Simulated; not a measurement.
# C8H16HfN2O: single points with varied inputs

Aim: run C8H16HfN2O under a spread of inputs, and see what each costs and gives.

The runs use an electronic-structure code, Gaussian basis; the settings change from run to run.

### 1 The relaxed structure

The geometry comes from an earlier relaxation with PBE0-D4 in a triple-zeta def2 set; it is a stationary point, not always the lowest conformer. Hf takes a core potential in def2 sets; no spin-orbit term is included.

28 atoms, charge 0, spin multiplicity 1.

Atoms are counted from 1 here; the program's logs count them from 0.

Bond lengths: C1–O2 1.382 Å, C1–H13 1.097 Å, C1–H14 1.097 Å, C1–H15 1.098 Å, O2–Hf3 1.932 Å, Hf3–N4 2.058 Å, Hf3–N5 2.052 Å, Hf3–C8 2.517 Å, Hf3–C9 2.519 Å, Hf3–C10 2.550 Å, Hf3–C11 2.578 Å, Hf3–C12 2.568 Å, N4–H16 1.007 Å, N4–H17 1.011 Å, N5–C6 1.440 Å, N5–C7 1.440 Å, C6–H18 1.101 Å, C6–H19 1.103 Å and more. Angles: O2–C1–H13 110.6°, O2–C1–H14 111.0°, O2–C1–H15 111.4°, H13–C1–H14 107.9°, H13–C1–H15 107.8°, H14–C1–H15 108.0°, C1–O2–Hf3 162.6°, O2–Hf3–N4 110.2°, O2–Hf3–N5 101.0°, O2–Hf3–C8 96.5°, O2–Hf3–C9 128.4°, O2–Hf3–C10 141.6°, O2–Hf3–C11 112.7°, O2–Hf3–C12 88.7°, N4–Hf3–N5 101.9°, N4–Hf3–C8 136.4°, N4–Hf3–C9 116.0°, N4–Hf3–C10 85.9° and more.

### 2 wB97/def2-SVP

Set apart from the defaults: finite nuclei.

in.yaml

```yaml
crystal:
  periodic: [false, false, false]
  atoms:
    - {symbol: C, position_ang: [-1.370994, -1.507772, -2.699808]}
    - {symbol: O, position_ang: [-1.060913, -0.848613, -1.524823]}
    - {symbol: Hf, position_ang: [-0.254430, -0.376225, 0.166408]}
    - {symbol: N, position_ang: [-1.394001, -1.094602, 1.722813]}
    - {symbol: N, position_ang: [-0.652514, 1.635030, 0.242608]}
    - {symbol: C, position_ang: [-0.495558, 2.387208, 1.460803]}
    - {symbol: C, position_ang: [-0.926574, 2.487401, -0.884802]}
    - {symbol: C, position_ang: [2.137341, -0.584029, -0.589344]}
    - {symbol: C, position_ang: [2.176919, 0.038854, 0.680014]}
    - {symbol: C, position_ang: [1.759326, -0.906599, 1.637831]}
    - {symbol: C, position_ang: [1.472466, -2.116204, 0.963245]}
    - {symbol: C, position_ang: [1.715853, -1.919330, -0.408635]}
    - {symbol: H, position_ang: [-1.721126, -0.798591, -3.459459]}
    - {symbol: H, position_ang: [-2.164451, -2.247217, -2.538237]}
    - {symbol: H, position_ang: [-0.496515, -2.032264, -3.107432]}
    - {symbol: H, position_ang: [-1.171379, -1.792018, 2.414917]}
    - {symbol: H, position_ang: [-2.363090, -0.828125, 1.834364]}
    - {symbol: H, position_ang: [-1.393831, 2.983717, 1.683556]}
    - {symbol: H, position_ang: [0.353206, 3.089270, 1.412987]}
    - {symbol: H, position_ang: [-0.333045, 1.720628, 2.312854]}
    - {symbol: H, position_ang: [-1.068095, 1.895334, -1.791759]}
    - {symbol: H, position_ang: [-1.841585, 3.079313, -0.727175]}
    - {symbol: H, position_ang: [-0.110995, 3.204827, -1.072364]}
    - {symbol: H, position_ang: [2.388399, -0.118860, -1.532121]}
    - {symbol: H, position_ang: [2.461271, 1.062252, 0.875855]}
    - {symbol: H, position_ang: [1.662745, -0.734690, 2.699733]}
    - {symbol: H, position_ang: [1.118663, -3.028958, 1.419724]}
    - {symbol: H, position_ang: [1.572929, -2.649757, -1.191753]}
basis:
  gaussian: {orbitals: def2-SVP, nuclear_model: gaussian}
hamiltonian: {xc: {name: wB97}}
```

Run with:

```sh
> dft run in.yaml --threads 11 --pin off --events-out ev --progress --plain --max-ram 174080MiB --backend cpu
```

Output:

```text
Functional definition: wB97
  name "wB97"
  cite "Chai & Head-Gordon, J. Chem. Phys. 128, 084106 (2008) doi:10.1063/1.2834918"
  cite "Becke, J. Chem. Phys. 107, 8554 (1997) doi:10.1063/1.475007"
  parameter omega = 0.4/bohr
  parameter cx1 = 1.13116
  parameter cx2 = -2.74915
  parameter cx3 = 12.0900
  parameter cx4 = -5.71642
  parameter css1 = -2.55352
  parameter css2 = 11.8926
  parameter css3 = -26.9452
  parameter css4 = 17.0927
  parameter cos1 = 3.99051
  parameter cos2 = -17.0066
  parameter cos3 = 1.07292
  parameter cos4 = 8.88211
  # The coefficients of nought are those of the uniform gas.
  exchange = spin_sum(e_x_unif_sr(omega)*poly(b97_u_x, 1, cx1, cx2, cx3, cx4)) + exact_x_lr(omega)
  correlation = spin_sum(e_c_pw_same_spin*poly(b97_u_same, 1, css1, css2, css3, css4))
      + integral(e_c_pw_opposite_spin*poly(b97_u_opposite, 1, cos1, cos2, cos3, cos4))
2993 factors; their error is unknown
955 factors; integrals over basis functions are off by at most 1.7e-5 eV
mean field evaluation 1: about -14870.1314 eV, gradient 7.5e1 eV
mean field evaluation 2: about -14870.9286 eV, gradient 7.7e1 eV
mean field evaluation 4: about -14882.4558 eV, gradient 3.9e0 eV
mean field evaluation 8: about -14882.4943 eV, gradient 9.6e-2 eV
mean field evaluation 16: about -14882.3052 eV, gradient 3.3e-4 eV
mean field -14882.30519422 eV, -546.9146282990 hartree, gradient 1.8e-5 eV, S^2 0.000000; 0 other end points of the search recorded, 0 dependent functions left out
reference -14882.30517254 eV, -546.9146275021 hartree; 49, 49 occupied and 217, 217 virtual orbitals, 2993 factors
Total energy: -14882.30517254 eV, -546.9146275021 hartree
```

Run time: 6 s. Hardware: 11 threads of AMD EPYC 7R13, shared host; peak memory 1.1 GiB.

### 3 r2SCAN/x2c-TZVPPall

This run has charge +1, multiplicity 2, atoms shaken by 0.08 Å, D4 dispersion, high accuracy, the search for lower states set to off.

in.yaml

```yaml
crystal:
  periodic: [false, false, false]
  atoms:
    - {symbol: C, position_ang: [-1.310355, -1.577828, -2.708045]}
    - {symbol: O, position_ang: [-1.079203, -0.796588, -1.549316]}
    - {symbol: Hf, position_ang: [-0.271289, -0.394332, -0.027318]}
    - {symbol: N, position_ang: [-1.344972, -1.027251, 1.708716]}
    - {symbol: N, position_ang: [-0.716039, 1.660391, 0.213978]}
    - {symbol: C, position_ang: [-0.585366, 2.446405, 1.451523]}
    - {symbol: C, position_ang: [-1.044224, 2.507664, -0.886301]}
    - {symbol: C, position_ang: [2.095845, -0.505607, -0.614585]}
    - {symbol: C, position_ang: [2.149734, 0.025179, 0.656797]}
    - {symbol: C, position_ang: [1.638991, -0.956302, 1.690713]}
    - {symbol: C, position_ang: [1.513006, -2.220102, 0.872986]}
    - {symbol: C, position_ang: [1.640397, -1.984260, -0.456603]}
    - {symbol: H, position_ang: [-1.806508, -0.845883, -3.375763]}
    - {symbol: H, position_ang: [-2.062208, -2.234259, -2.535106]}
    - {symbol: H, position_ang: [-0.671813, -2.021512, -3.146324]}
    - {symbol: H, position_ang: [-1.166569, -1.657211, 2.405427]}
    - {symbol: H, position_ang: [-2.254197, -0.947885, 1.779522]}
    - {symbol: H, position_ang: [-1.469239, 2.978661, 1.621679]}
    - {symbol: H, position_ang: [0.420817, 3.092570, 1.292800]}
    - {symbol: H, position_ang: [-0.430001, 1.698034, 2.358928]}
    - {symbol: H, position_ang: [-1.101044, 1.913776, -1.828973]}
    - {symbol: H, position_ang: [-1.800973, 3.208059, -0.728051]}
    - {symbol: H, position_ang: [-0.163025, 3.179299, -1.183582]}
    - {symbol: H, position_ang: [2.442036, -0.314798, -1.377918]}
    - {symbol: H, position_ang: [2.455973, 1.121301, 0.854371]}
    - {symbol: H, position_ang: [1.591474, -0.654038, 2.622799]}
    - {symbol: H, position_ang: [1.094415, -3.213891, 1.298622]}
    - {symbol: H, position_ang: [1.540593, -2.684768, -1.147908]}
basis:
  gaussian: {orbitals: x2c-TZVPPall}
total_charge: 1
magnetization: {spin_polarized: true, initial_magnetization: 1}
hamiltonian: {xc: {name: r2SCAN}, dispersion: d4}
accuracy: high
scf: {lower_state_search: off}
output: {forces: true}
```

Run with:

```sh
> dft run in.yaml --threads 11 --pin off --events-out ev --progress --plain --max-ram 174080MiB --backend cuda --devices 0, --max-vram 75GiB
```

Output, cut to the lines that bear on the results:

```text
Functional definition: r2SCAN
  name "r2SCAN"
  cite "Furness, Kaplan, Ning, Perdew & Sun, J. Phys. Chem. Lett. 11, 8208 (2020) doi:10.1021/acs.jpclett.0c02405"
  cite "Furness, Kaplan, Ning, Perdew & Sun, J. Phys. Chem. Lett. 11, 9248 (2020) doi:10.1021/acs.jpclett.0c03077"
  parent r2scan
[...]
11848 factors; integrals over basis functions are off by at most 2.1e-7 eV
[...]
mean field -423940.17219528 eV, -15579.5139712070 hartree, gradient 7.0e-8 eV, S^2 0.765265; 0 other end points of the search recorded, 0 dependent functions left out
[...]
reference -423940.17220228 eV, -15579.5139714644 hartree; 79, 78 occupied and 583, 584 virtual orbitals, 11848 factors
Total energy: -423940.38697805 eV, -15579.5218643283 hartree
Relativity: scalar
Atom 0 at    -1.310355    -1.577828    -2.708045 Å, force    -9.085594     8.581760     3.727890 eV/Å
[...]
Atom 20 at    -1.101044     1.913776    -1.828973 Å, force    -0.760652     0.375086     0.696465 eV/Å
Atom 21 at    -1.800973     3.208059    -0.728051 Å, force    -1.710770     0.821452     0.353870 eV/Å
Atom 22 at    -0.163025     3.179299    -1.183582 Å, force    -0.527050    -0.599615     0.805006 eV/Å
Atom 23 at     2.442036    -0.314798    -1.377918 Å, force     6.068389     4.434683   -13.542198 eV/Å
Atom 24 at     2.455973     1.121301     0.854371 Å, force    -0.502663    -2.001851    -0.102129 eV/Å
Atom 25 at     1.591474    -0.654038     2.622799 Å, force    -0.439991     0.547644     4.672882 eV/Å
Atom 26 at     1.094415    -3.213891     1.298622 Å, force     0.910931     1.821163    -0.637845 eV/Å
Atom 27 at     1.540593    -2.684768    -1.147908 Å, force    -0.258018    -2.715664    -3.256653 eV/Å
Dipole moment:    -0.265729     0.492313    -0.134504 e Å
Checks for a lower state left out: stability, starts, cluster_reference, orbital_swaps, neighbouring_geometries, increment
```

Wall time 22 s (1 × H100 with 11 threads of AMD EPYC 7R13, shared host); peak host memory 3.4 GiB.

Largest force 16.216 eV/Å, ⟨S²⟩ 0.765.

### 4 BHLYP/def2-SVP

Set apart from the defaults: a point charge of 2.00 e beside it.

in.yaml

```yaml
crystal:
  periodic: [false, false, false]
  atoms:
    - {symbol: C, position_ang: [-1.370994, -1.507772, -2.699808]}
    - {symbol: O, position_ang: [-1.060913, -0.848613, -1.524823]}
    - {symbol: Hf, position_ang: [-0.254430, -0.376225, 0.166408]}
    - {symbol: N, position_ang: [-1.394001, -1.094602, 1.722813]}
    - {symbol: N, position_ang: [-0.652514, 1.635030, 0.242608]}
    - {symbol: C, position_ang: [-0.495558, 2.387208, 1.460803]}
    - {symbol: C, position_ang: [-0.926574, 2.487401, -0.884802]}
    - {symbol: C, position_ang: [2.137341, -0.584029, -0.589344]}
    - {symbol: C, position_ang: [2.176919, 0.038854, 0.680014]}
    - {symbol: C, position_ang: [1.759326, -0.906599, 1.637831]}
    - {symbol: C, position_ang: [1.472466, -2.116204, 0.963245]}
    - {symbol: C, position_ang: [1.715853, -1.919330, -0.408635]}
    - {symbol: H, position_ang: [-1.721126, -0.798591, -3.459459]}
    - {symbol: H, position_ang: [-2.164451, -2.247217, -2.538237]}
    - {symbol: H, position_ang: [-0.496515, -2.032264, -3.107432]}
    - {symbol: H, position_ang: [-1.171379, -1.792018, 2.414917]}
    - {symbol: H, position_ang: [-2.363090, -0.828125, 1.834364]}
    - {symbol: H, position_ang: [-1.393831, 2.983717, 1.683556]}
    - {symbol: H, position_ang: [0.353206, 3.089270, 1.412987]}
    - {symbol: H, position_ang: [-0.333045, 1.720628, 2.312854]}
    - {symbol: H, position_ang: [-1.068095, 1.895334, -1.791759]}
    - {symbol: H, position_ang: [-1.841585, 3.079313, -0.727175]}
    - {symbol: H, position_ang: [-0.110995, 3.204827, -1.072364]}
    - {symbol: H, position_ang: [2.388399, -0.118860, -1.532121]}
    - {symbol: H, position_ang: [2.461271, 1.062252, 0.875855]}
    - {symbol: H, position_ang: [1.662745, -0.734690, 2.699733]}
    - {symbol: H, position_ang: [1.118663, -3.028958, 1.419724]}
    - {symbol: H, position_ang: [1.572929, -2.649757, -1.191753]}
basis:
  gaussian: {orbitals: def2-SVP, point_charges: [{charge: 2.00, position_ang: [6.436, 0.096, -0.859]}]}
hamiltonian: {xc: {name: BHLYP}}
output: {forces: true}
```

Run with:

```sh
> dft run in.yaml --threads 11 --pin off --events-out ev --progress --plain --max-ram 174080MiB --backend cpu
```

Output, cut to the lines that bear on the results:

```text
Functional definition: BHLYP
  name "BHLYP"
  cite "Becke, J. Chem. Phys. 98, 1372 (1993) doi:10.1063/1.464304"
  cite "Becke, Phys. Rev. A 38, 3098 (1988) doi:10.1103/PhysRevA.38.3098"
  cite "Lee, Yang & Parr, Phys. Rev. B 37, 785 (1988) doi:10.1103/PhysRevB.37.785"
[...]
2732 factors; integrals over basis functions are off by at most 1.5e-3 eV
[...]
mean field -14873.89246873 eV, -546.6054663393 hartree, gradient 4.1e-5 eV, S^2 0.000000; 0 other end points of the search recorded, 0 dependent functions left out
[...]
reference -14873.89275181 eV, -546.6054767423 hartree; 49, 49 occupied and 217, 217 virtual orbitals, 2732 factors
Total energy: -14873.89275181 eV, -546.6054767423 hartree
Atom 0 at    -1.370994    -1.507772    -2.699808 Å, force    -0.208616     0.014657    -0.084561 eV/Å
[...]
Atom 18 at     0.353206     3.089270     1.412987 Å, force    -0.000312     0.025842     0.007925 eV/Å
Atom 19 at    -0.333045     1.720628     2.312854 Å, force    -0.004569     0.034700     0.049089 eV/Å
Atom 20 at    -1.068095     1.895334    -1.791759 Å, force    -0.033725     0.018230    -0.022824 eV/Å
Atom 21 at    -1.841585     3.079313    -0.727175 Å, force     0.072683    -0.042340    -0.030781 eV/Å
Atom 22 at    -0.110995     3.204827    -1.072364 Å, force    -0.007796     0.022490     0.004226 eV/Å
Atom 23 at     2.388399    -0.118860    -1.532121 Å, force    -0.210773     0.093307    -0.214188 eV/Å
Atom 24 at     2.461271     1.062252     0.875855 Å, force    -0.162349     0.170799     0.090883 eV/Å
Atom 25 at     1.662745    -0.734690     2.699733 Å, force    -0.040240     0.018211     0.059276 eV/Å
Atom 26 at     1.118663    -3.028958     1.419724 Å, force    -0.039948    -0.041299     0.015846 eV/Å
Atom 27 at     1.572929    -2.649757    -1.191753 Å, force    -0.084665    -0.048609    -0.038005 eV/Å
Dipole moment:    -0.794582    -0.189296     0.122119 e Å
```

Run time: 4.8 s. Hardware: 11 threads of AMD EPYC 7R13, shared host; peak memory 1.2 GiB.

Largest force 1.831 eV/Å, dipole 3.97 D.

### 5 wPBEh/def2-mTZVPP

Set apart from the defaults: unrestricted orbitals, density fitting with def2-universal-jkfit.

in.yaml, as its differences from that of step 4:

```diff
@@ -32,4 +32,5 @@
 basis:
-  gaussian: {orbitals: def2-SVP, point_charges: [{charge: 2.00, position_ang: [6.436, 0.096, -0.859]}]}
-hamiltonian: {xc: {name: BHLYP}}
+  gaussian: {orbitals: def2-mTZVPP, fitting: {mean_field: def2-universal-jkfit}}
+magnetization: {spin_polarized: true, initial_magnetization: 0}
+hamiltonian: {xc: {name: wPBEh}}
 output: {forces: true}
```

Run with:

```sh
> dft run in.yaml --threads 11 --pin off --events-out ev --progress --plain --max-ram 174080MiB --backend cuda --devices 0, --max-vram 75GiB
```

Output, cut to the lines that bear on the results:

```text
Functional definition: wPBEh
  name "wPBEh"
  cite "Heyd, Scuseria & Ernzerhof, J. Chem. Phys. 118, 8207 (2003) doi:10.1063/1.1564060"
  cite "Krukau, Vydrov, Izmaylov & Scuseria, J. Chem. Phys. 125, 224106 (2006) doi:10.1063/1.2404663"
  cite "Heyd & Scuseria, J. Chem. Phys. 120, 7274 (2004) doi:10.1063/1.1668634"
  cite "Ernzerhof & Perdew, J. Chem. Phys. 109, 3313 (1998) doi:10.1063/1.476928"
  cite "Perdew, Burke & Ernzerhof, Phys. Rev. Lett. 77, 3865 (1996) doi:10.1103/PhysRevLett.77.3865"
  parent pbe
[...]
1346 factors; integrals over basis functions are off by at most 8.7e-1 eV
1346 factors; integrals over basis functions are off by at most 1.9e-7 eV
[...]
mean field -14883.71127478 eV, -546.9663008064 hartree, gradient 1.7e-5 eV, S^2 0.000000; 0 other end points of the search recorded, 0 dependent functions left out
[...]
Atom 18 at     0.353206     3.089270     1.412987 Å, force     0.002783    -0.000190     0.000139 eV/Å
Atom 19 at    -0.333045     1.720628     2.312854 Å, force     0.001246    -0.005830     0.011478 eV/Å
Atom 20 at    -1.068095     1.895334    -1.791759 Å, force    -0.003771    -0.007813    -0.008509 eV/Å
Atom 21 at    -1.841585     3.079313    -0.727175 Å, force    -0.007473     0.000098    -0.000886 eV/Å
Atom 22 at    -0.110995     3.204827    -1.072364 Å, force     0.000920    -0.002299    -0.002239 eV/Å
Atom 23 at     2.388399    -0.118860    -1.532121 Å, force     0.014758     0.001770    -0.010611 eV/Å
Atom 24 at     2.461271     1.062252     0.875855 Å, force     0.009788     0.009637     0.001313 eV/Å
Atom 25 at     1.662745    -0.734690     2.699733 Å, force     0.010447    -0.005143     0.016512 eV/Å
Atom 26 at     1.118663    -3.028958     1.419724 Å, force     0.005802    -0.014532     0.008946 eV/Å
Atom 27 at     1.572929    -2.649757    -1.191753 Å, force     0.004840    -0.009749    -0.007896 eV/Å
Dipole moment:     0.019973    -0.071305    -0.061937 e Å
```

It took 3.7 s on 1 × H100 with 11 threads of AMD EPYC 7R13, shared host; peak host memory 0.97 GiB.

Largest force 0.222 eV/Å, dipole 0.46 D, ⟨S²⟩ 0.000.

### 6 PBE-QIDH/def2-TZVP

This run has density fitting with def2-universal-jkfit.

in.yaml, as its differences from that of step 5:

```diff
@@ -32,5 +32,4 @@
 basis:
-  gaussian: {orbitals: def2-mTZVPP, fitting: {mean_field: def2-universal-jkfit}}
-magnetization: {spin_polarized: true, initial_magnetization: 0}
-hamiltonian: {xc: {name: wPBEh}}
+  gaussian: {orbitals: def2-TZVP, fitting: {mean_field: def2-universal-jkfit}}
+hamiltonian: {xc: {name: PBE-QIDH}}
 output: {forces: true}
```

The command is unchanged.

Output, cut to the lines that bear on the results:

```text
Functional definition: PBE-QIDH
  name "PBE-QIDH"
  cite "Brémond, Sancho-García, Pérez-Jiménez & Adamo, J. Chem. Phys. 141, 031101 (2014) doi:10.1063/1.4890314"
  cite "Perdew, Burke & Ernzerhof, Phys. Rev. Lett. 77, 3865 (1996) doi:10.1103/PhysRevLett.77.3865"
[...]
1346 factors; integrals over basis functions are off by at most 8.7e-1 eV
[...]
mean field -14855.82316178 eV, -545.9414315567 hartree, gradient 6.5e-6 eV, S^2 0.000000; 0 other end points of the search recorded, 0 dependent functions left out
11 core orbitals not correlated: weight in the atoms' cores, before any rotation towards them, 1.000 or more for the frozen orbitals, at most 0.000 for the correlated occupied ones
reference -14855.82318210 eV, -545.9414323035 hartree; 38, 38 occupied and 428, 428 virtual orbitals, 1346 factors
second order -69.93417214 eV of doubles, -0.00000000 eV of singles
[...]
Atom 18 at     0.353206     3.089270     1.412987 Å, force    -0.118062    -0.105038    -0.010255 eV/Å
Atom 19 at    -0.333045     1.720628     2.312854 Å, force    -0.018688     0.075816    -0.109332 eV/Å
Atom 20 at    -1.068095     1.895334    -1.791759 Å, force     0.019329     0.066750     0.123215 eV/Å
Atom 21 at    -1.841585     3.079313    -0.727175 Å, force     0.128470    -0.091237    -0.008795 eV/Å
Atom 22 at    -0.110995     3.204827    -1.072364 Å, force    -0.110463    -0.111539     0.041732 eV/Å
Atom 23 at     2.388399    -0.118860    -1.532121 Å, force    -0.025463    -0.053331     0.106893 eV/Å
Atom 24 at     2.461271     1.062252     0.875855 Å, force    -0.033808    -0.114761    -0.022485 eV/Å
Atom 25 at     1.662745    -0.734690     2.699733 Å, force     0.009336    -0.021063    -0.119520 eV/Å
Atom 26 at     1.118663    -3.028958     1.419724 Å, force     0.040183     0.104655    -0.051182 eV/Å
Atom 27 at     1.572929    -2.649757    -1.191753 Å, force     0.015188     0.084207     0.090019 eV/Å
Dipole moment:     0.058945    -0.111198    -0.048583 e Å
```

Wall time 5.5 s (1 × H100 with 11 threads of AMD EPYC 7R13, shared host); peak host memory 2.5 GiB.

Largest force 0.180 eV/Å, dipole 0.65 D.

### 7 wB97X/def2-TZVP

Set apart from the defaults: multiplicity 3, the search for lower states set to off.

in.yaml, as its differences from that of step 6:

```diff
@@ -32,4 +32,6 @@
 basis:
-  gaussian: {orbitals: def2-TZVP, fitting: {mean_field: def2-universal-jkfit}}
-hamiltonian: {xc: {name: PBE-QIDH}}
+  gaussian: {orbitals: def2-TZVP}
+magnetization: {spin_polarized: true, initial_magnetization: 2}
+hamiltonian: {xc: {name: wB97X}}
+scf: {lower_state_search: off}
 output: {forces: true}
```

Same command.

Output, cut to the lines that bear on the results:

```text
Functional definition: wB97X
  name "wB97X"
  cite "Chai & Head-Gordon, J. Chem. Phys. 128, 084106 (2008) doi:10.1063/1.2834918"
  cite "Becke, J. Chem. Phys. 107, 8554 (1997) doi:10.1063/1.475007"
[...]
  # The coefficients of nought are those of the uniform gas.
[...]
      + exact_x_lr(omega)
[...]
      + integral(e_c_pw_opposite_spin*poly(b97_u_opposite, 1, cos1, cos2, cos3, cos4))
[...]
2963 factors; their error is unknown
809 factors; integrals over basis functions are off by at most 9.2e-6 eV
[...]
mean field -14892.16589909 eV, -547.2770025188 hartree, gradient 7.8e-6 eV, S^2 2.008423; 0 other end points of the search recorded, 0 dependent functions left out
[...]
reference -14892.16584714 eV, -547.2770006099 hartree; 50, 48 occupied and 427, 429 virtual orbitals, 2963 factors
Total energy: -14892.16584714 eV, -547.2770006099 hartree
[...]
Atom 20 at    -1.068095     1.895334    -1.791759 Å, force     0.070025    -0.072414     0.202803 eV/Å
Atom 21 at    -1.841585     3.079313    -0.727175 Å, force     0.124331    -0.016172     0.167903 eV/Å
Atom 22 at    -0.110995     3.204827    -1.072364 Å, force    -0.019932    -0.144862     0.262233 eV/Å
Atom 23 at     2.388399    -0.118860    -1.532121 Å, force     0.150465    -0.046535     0.050381 eV/Å
Atom 24 at     2.461271     1.062252     0.875855 Å, force     0.137380     0.021094     0.044908 eV/Å
Atom 25 at     1.662745    -0.734690     2.699733 Å, force     0.016700    -0.005183     0.011950 eV/Å
Atom 26 at     1.118663    -3.028958     1.419724 Å, force     0.002115     0.007418     0.029236 eV/Å
Atom 27 at     1.572929    -2.649757    -1.191753 Å, force     0.031762    -0.001043     0.006917 eV/Å
Dipole moment:    -0.379863     1.079541     0.108441 e Å
Checks for a lower state left out: stability, starts, cluster_reference, orbital_swaps, neighbouring_geometries, increment
```

It took 8.5 s on 1 × H100 with 11 threads of AMD EPYC 7R13, shared host; peak host memory 1.5 GiB.

Largest force 6.137 eV/Å, dipole 5.52 D, ⟨S²⟩ 2.008.

(Continued in part 2 of 2.)
